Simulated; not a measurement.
# C3H11AlClN: one molecule under many settings, part 2 of 2

Gaussian basis; the settings change from run to run. Earlier steps stand in the parts before.

## 6. LC-wPBE/6-31G

Options: density fitting with def2-universal-jkfit, finite nuclei.

in.yaml

```yaml
crystal:
  periodic: [false, false, false]
  atoms:
    - {symbol: C, position_ang: [-0.261355, -1.681672, -1.080866]}
    - {symbol: N, position_ang: [0.331371, -0.357458, -1.315933]}
    - {symbol: Al, position_ang: [0.273675, 0.943995, 0.253412]}
    - {symbol: C, position_ang: [1.379223, 0.064190, 1.616072]}
    - {symbol: C, position_ang: [-1.647158, 1.236738, 0.532391]}
    - {symbol: Cl, position_ang: [1.274478, 2.549196, -0.804616]}
    - {symbol: H, position_ang: [-0.196289, -2.325605, -1.959954]}
    - {symbol: H, position_ang: [-1.307873, -1.556053, -0.805316]}
    - {symbol: H, position_ang: [0.256623, -2.157503, -0.248897]}
    - {symbol: H, position_ang: [-0.126377, 0.109447, -2.094015]}
    - {symbol: H, position_ang: [1.308186, -0.441999, -1.583590]}
    - {symbol: H, position_ang: [1.557969, 0.740441, 2.458432]}
    - {symbol: H, position_ang: [2.365983, -0.223931, 1.237871]}
    - {symbol: H, position_ang: [0.907626, -0.832734, 2.032834]}
    - {symbol: H, position_ang: [-2.166306, 1.535560, -0.384621]}
    - {symbol: H, position_ang: [-2.158740, 0.353970, 0.931880]}
    - {symbol: H, position_ang: [-1.810134, 2.043018, 1.255017]}
basis:
  gaussian: {orbitals: 6-31G, fitting: {mean_field: def2-universal-jkfit}, nuclear_model: gaussian}
hamiltonian: {xc: {name: LC-wPBE}}
```

On the command line:

```bash
$ dft run in.yaml --threads 4 --pin off --events-out ev --progress --plain --max-ram 11315MiB
```

Output, cut to the lines that bear on the results:

```text
Functional definition: LC-wPBE
  name "LC-wPBE"
  cite "Vydrov & Scuseria, J. Chem. Phys. 125, 234109 (2006) doi:10.1063/1.2409292"
  cite "Heyd & Scuseria, J. Chem. Phys. 120, 7274 (2004) doi:10.1063/1.1668634"
  cite "Ernzerhof & Perdew, J. Chem. Phys. 109, 3313 (1998) doi:10.1063/1.476928"
  cite "Perdew, Burke & Ernzerhof, Phys. Rev. Lett. 77, 3865 (1996) doi:10.1103/PhysRevLett.77.3865"
  parent pbe
[...]
756 factors; integrals over basis functions are off by at most 4.2e-2 eV
756 factors; integrals over basis functions are off by at most 5.1e-7 eV
[...]
mean field -23892.28146411 eV, -878.0251490359 hartree, gradient 7.6e-5 eV, S^2 0.000000; 0 other end points of the search recorded, 0 dependent functions left out
reference -23892.28146411 eV, -878.0251490362 hartree; 33, 33 occupied and 51, 51 virtual orbitals, 756 factors
Total energy: -23892.28146411 eV, -878.0251490362 hartree
```

Run time: 0.5 s. Hardware: 4 threads of AMD EPYC 9R45, shared host.

## 7. revPBE/x2c-TZVPPall

Set apart from the defaults: charge +1, multiplicity 2, coordinates scaled by 1.25, a grid of angular degree 23, D3(BJ) dispersion.

in.yaml

```yaml
crystal:
  periodic: [false, false, false]
  atoms:
    - {symbol: C, position_ang: [-0.326694, -2.102090, -1.351083]}
    - {symbol: N, position_ang: [0.414214, -0.446822, -1.644917]}
    - {symbol: Al, position_ang: [0.342093, 1.179994, 0.316765]}
    - {symbol: C, position_ang: [1.724029, 0.080238, 2.020090]}
    - {symbol: C, position_ang: [-2.058947, 1.545922, 0.665488]}
    - {symbol: Cl, position_ang: [1.593097, 3.186494, -1.005769]}
    - {symbol: H, position_ang: [-0.245362, -2.907007, -2.449942]}
    - {symbol: H, position_ang: [-1.634841, -1.945067, -1.006645]}
    - {symbol: H, position_ang: [0.320779, -2.696879, -0.311121]}
    - {symbol: H, position_ang: [-0.157971, 0.136809, -2.617519]}
    - {symbol: H, position_ang: [1.635232, -0.552498, -1.979487]}
    - {symbol: H, position_ang: [1.947461, 0.925551, 3.073040]}
    - {symbol: H, position_ang: [2.957478, -0.279913, 1.547339]}
    - {symbol: H, position_ang: [1.134532, -1.040917, 2.541043]}
    - {symbol: H, position_ang: [-2.707883, 1.919450, -0.480776]}
    - {symbol: H, position_ang: [-2.698425, 0.442463, 1.164849]}
    - {symbol: H, position_ang: [-2.262668, 2.553773, 1.568771]}
basis:
  gaussian: {orbitals: x2c-TZVPPall, final_grid: {core_spheres: 8, valence_spheres: 7, degree: 23}}
total_charge: 1
magnetization: {spin_polarized: true, initial_magnetization: 1}
hamiltonian: {xc: {name: revPBE}, dispersion: d3bj}
output: {forces: true}
```

Launched as before.

Output, cut to the lines that bear on the results:

```text
Functional definition: revPBE
  name "revPBE"
  cite "Zhang & Yang, Phys. Rev. Lett. 80, 890 (1998) doi:10.1103/PhysRevLett.80.890"
  cite "Perdew, Burke & Ernzerhof, Phys. Rev. Lett. 77, 3865 (1996) doi:10.1103/PhysRevLett.77.3865"
[...]
1908 factors; their error is unknown
[...]
mean field -23933.40886973 eV, -879.5365533154 hartree, gradient 1.0e-5 eV, S^2 0.759731; 6 other end points of the search recorded, 0 dependent functions left out
[...]
reference -23933.40893733 eV, -879.5365557996 hartree; 33, 32 occupied and 329, 330 virtual orbitals, 1908 factors
Total energy: -23934.23910658 eV, -879.5670639567 hartree
Relativity: scalar
Atom 0 at    -0.326694    -2.102090    -1.351083 Å, force    -0.513428    -1.149162     0.201191 eV/Å
Atom 1 at     0.414214    -0.446822    -1.644917 Å, force     0.781924    -0.070367    -2.272988 eV/Å
[...]
Atom 7 at    -1.634841    -1.945067    -1.006645 Å, force     4.113425    -0.180717    -1.143741 eV/Å
Atom 8 at     0.320779    -2.696879    -0.311121 Å, force    -1.813184     2.097376    -3.251756 eV/Å
Atom 9 at    -0.157971     0.136809    -2.617519 Å, force     2.168728    -2.471020     3.364718 eV/Å
Atom 10 at     1.635232    -0.552498    -1.979487 Å, force    -4.604368     0.132523     0.954295 eV/Å
Atom 11 at     1.947461     0.925551     3.073040 Å, force    -0.860094    -2.284706    -3.305859 eV/Å
Atom 12 at     2.957478    -0.279913     1.547339 Å, force    -3.798268     1.205766     1.036766 eV/Å
Atom 13 at     1.134532    -1.040917     2.541043 Å, force     1.469261     3.398203    -1.804729 eV/Å
Atom 14 at    -2.707883     1.919450    -0.480776 Å, force     2.291779    -1.166176     3.216075 eV/Å
Atom 15 at    -2.698425     0.442463     1.164849 Å, force     2.243956     3.102815    -1.516840 eV/Å
Atom 16 at    -2.262668     2.553773     1.568771 Å, force     0.952932    -2.978463    -2.666484 eV/Å
Dipole moment:    -0.490683    -1.094174     0.186258 e Å
```

Run time: 9.5 s. Hardware: 4 threads of AMD EPYC 9R45, shared host; peak memory 1.4 GiB.

Largest force 4.704 eV/Å, ⟨S²⟩ 0.760.

## 8. RPA/6-31G*

Options: unrestricted orbitals, atoms shaken by 0.08 Å.

in.yaml

```yaml
crystal:
  periodic: [false, false, false]
  atoms:
    - {symbol: C, position_ang: [-0.319462, -1.774872, -1.138224]}
    - {symbol: N, position_ang: [0.195720, -0.425735, -1.223312]}
    - {symbol: Al, position_ang: [0.286578, 0.955011, 0.244864]}
    - {symbol: C, position_ang: [1.347056, -0.024710, 1.531946]}
    - {symbol: C, position_ang: [-1.606584, 1.245687, 0.622452]}
    - {symbol: Cl, position_ang: [1.186899, 2.494033, -0.743763]}
    - {symbol: H, position_ang: [-0.167582, -2.425795, -2.066187]}
    - {symbol: H, position_ang: [-1.277535, -1.444844, -0.869447]}
    - {symbol: H, position_ang: [0.337608, -1.907736, -0.374932]}
    - {symbol: H, position_ang: [-0.224118, 0.105730, -2.076670]}
    - {symbol: H, position_ang: [1.367344, -0.385261, -1.523491]}
    - {symbol: H, position_ang: [1.620213, 0.681764, 2.471899]}
    - {symbol: H, position_ang: [2.349368, -0.090307, 1.296025]}
    - {symbol: H, position_ang: [1.099548, -0.755817, 2.076404]}
    - {symbol: H, position_ang: [-2.165098, 1.315420, -0.343775]}
    - {symbol: H, position_ang: [-2.271207, 0.297452, 0.908525]}
    - {symbol: H, position_ang: [-1.840673, 2.038920, 1.346240]}
basis:
  gaussian: {orbitals: "6-31G*"}
magnetization: {spin_polarized: true, initial_magnetization: 0}
hamiltonian: {xc: {name: HF}}
correlation: {method: rpa}
```

Same command.

Output:

```text
Functional definition: HF
  name "HF"
  cite "Fock, Z. Phys. 61, 126 (1930) doi:10.1007/BF01340294"
  parent pbe
  exchange = exact_x
  correlation = 0
1247 factors; integrals over basis functions are off by at most 7.0e-4 eV
mean field evaluation 1: about -23828.3896 eV, gradient 2.7e1 eV
mean field evaluation 2: about -23828.3988 eV, gradient 2.7e1 eV
mean field evaluation 4: about -23832.2697 eV, gradient 2.5e0 eV
mean field evaluation 8: about -23832.3132 eV, gradient 2.1e-4 eV
mean field -23832.31318144 eV, -875.8213552957 hartree, gradient 2.2e-6 eV, S^2 0.000000; 0 other end points of the search recorded, 0 dependent functions left out
14 core orbitals not correlated: weight in the atoms' cores, before any rotation towards them, 1.000 or more for the frozen orbitals, at most 0.000 for the correlated occupied ones
reference -23832.31318144 eV, -875.8213552957 hartree; 19, 19 occupied and 87, 87 virtual orbitals, 1247 factors
Total energy: -23856.55318210 eV, -876.7121588898 hartree
```

It took 0.8 s on 4 threads of AMD EPYC 9R45, shared host; peak memory 0.37 GiB.

⟨S²⟩ 0.000.

## 9. CAM-B3LYP/def2-TZVP

Options: density fitting with def2-universal-jkfit, a grid of angular degree 23, relativity set to none, high accuracy.

in.yaml

```yaml
crystal:
  periodic: [false, false, false]
  atoms:
    - {symbol: C, position_ang: [-0.261355, -1.681672, -1.080866]}
    - {symbol: N, position_ang: [0.331371, -0.357458, -1.315933]}
    - {symbol: Al, position_ang: [0.273675, 0.943995, 0.253412]}
    - {symbol: C, position_ang: [1.379223, 0.064190, 1.616072]}
    - {symbol: C, position_ang: [-1.647158, 1.236738, 0.532391]}
    - {symbol: Cl, position_ang: [1.274478, 2.549196, -0.804616]}
    - {symbol: H, position_ang: [-0.196289, -2.325605, -1.959954]}
    - {symbol: H, position_ang: [-1.307873, -1.556053, -0.805316]}
    - {symbol: H, position_ang: [0.256623, -2.157503, -0.248897]}
    - {symbol: H, position_ang: [-0.126377, 0.109447, -2.094015]}
    - {symbol: H, position_ang: [1.308186, -0.441999, -1.583590]}
    - {symbol: H, position_ang: [1.557969, 0.740441, 2.458432]}
    - {symbol: H, position_ang: [2.365983, -0.223931, 1.237871]}
    - {symbol: H, position_ang: [0.907626, -0.832734, 2.032834]}
    - {symbol: H, position_ang: [-2.166306, 1.535560, -0.384621]}
    - {symbol: H, position_ang: [-2.158740, 0.353970, 0.931880]}
    - {symbol: H, position_ang: [-1.810134, 2.043018, 1.255017]}
basis:
  gaussian: {orbitals: def2-TZVP, fitting: {mean_field: def2-universal-jkfit}, final_grid: {core_spheres: 8, valence_spheres: 7, degree: 23}}
hamiltonian: {xc: {name: CAM-B3LYP}, pseudopotentials: {relativity: none}}
accuracy: high
```

Same command.

Output, cut to the lines that bear on the results:

```text
Functional definition: CAM-B3LYP
  name "CAM-B3LYP"
  cite "Yanai, Tew & Handy, Chem. Phys. Lett. 393, 51 (2004) doi:10.1016/j.cplett.2004.06.011"
  cite "Iikura, Tsuneda, Yanai & Hirao, J. Chem. Phys. 115, 3540 (2001) doi:10.1063/1.1383587"
  cite "Becke, Phys. Rev. A 38, 3098 (1988) doi:10.1103/PhysRevA.38.3098"
  cite "Lee, Yang & Parr, Phys. Rev. B 37, 785 (1988) doi:10.1103/PhysRevB.37.785"
  cite "Vosko, Wilk & Nusair, Can. J. Phys. 58, 1200 (1980) doi:10.1139/p80-159"
[...]
  # Exact exchange under (alpha + beta erf(omega r))/r, Becke's under what is left of 1/r.
[...]
756 factors; integrals over basis functions are off by at most 4.0e-1 eV
756 factors; integrals over basis functions are off by at most 1.8e-6 eV
[...]
mean field -23904.02157600 eV, -878.4565901901 hartree, gradient 4.1e-8 eV, S^2 0.000000; 0 other end points of the search recorded, 0 dependent functions left out
reference -23904.02160810 eV, -878.4565913700 hartree; 33, 33 occupied and 231, 231 virtual orbitals, 756 factors
Total energy: -23904.02160810 eV, -878.4565913700 hartree
```

It took 1.7 s on 4 threads of AMD EPYC 9R45, shared host; peak memory 0.89 GiB.

## 10. The runs in one table

| level | charge | multiplicity | geometry | functions | energy (eV) | time |
| --- | --- | --- | --- | --- | --- | --- |
| r2SCAN0/def2-mTZVPP | 1 | 2 | relaxed | 185 | -23891.642 | 4.2 s |
| wB97X/6-31G* | 0 | 1 | relaxed | 120 | -23901.311 | 2.1 s |
| CAM-B3LYP/def2-TZVP | 0 | 1 | shaken | 264 | -23903.464 | 1.8 s |
| PBE0/aug-cc-pVDZ | 0 | 3 | shaken | 245 | -23877.202 | 21 s |
| LC-wPBE/6-31G | 0 | 1 | relaxed | 84 | -23892.281 | 0.5 s |
| revPBE/x2c-TZVPPall | 1 | 2 | scaled | 362 | -23934.239 | 9.5 s |
| RPA/6-31G* | 0 | 1 | shaken | 120 | -23856.553 | 0.8 s |
| CAM-B3LYP/def2-TZVP | 0 | 1 | relaxed | 264 | -23904.022 | 1.7 s |

## 11. Results

The summary covers parts 1 to 2.

| quantity | value |
| --- | --- |
| runs | 8 |
| quickest | LC-wPBE/6-31G, 0.5 s |
| slowest | PBE0/aug-cc-pVDZ, 21 s |
| spread of total energies, same state and geometry | 11.7 eV |

What this shows: Run time spans a factor of 41, from LC-wPBE/6-31G to PBE0/aug-cc-pVDZ. The jobs differ in tasks and options as well as level. Total energies at one charge and spin differ by 12 eV between levels, so only differences within one level mean anything. At the PBE0-D4/def2-TZVP geometry and in the same state, the sound runs without point charges leave forces up to 0.27 eV/Å (wB97X/6-31G*).
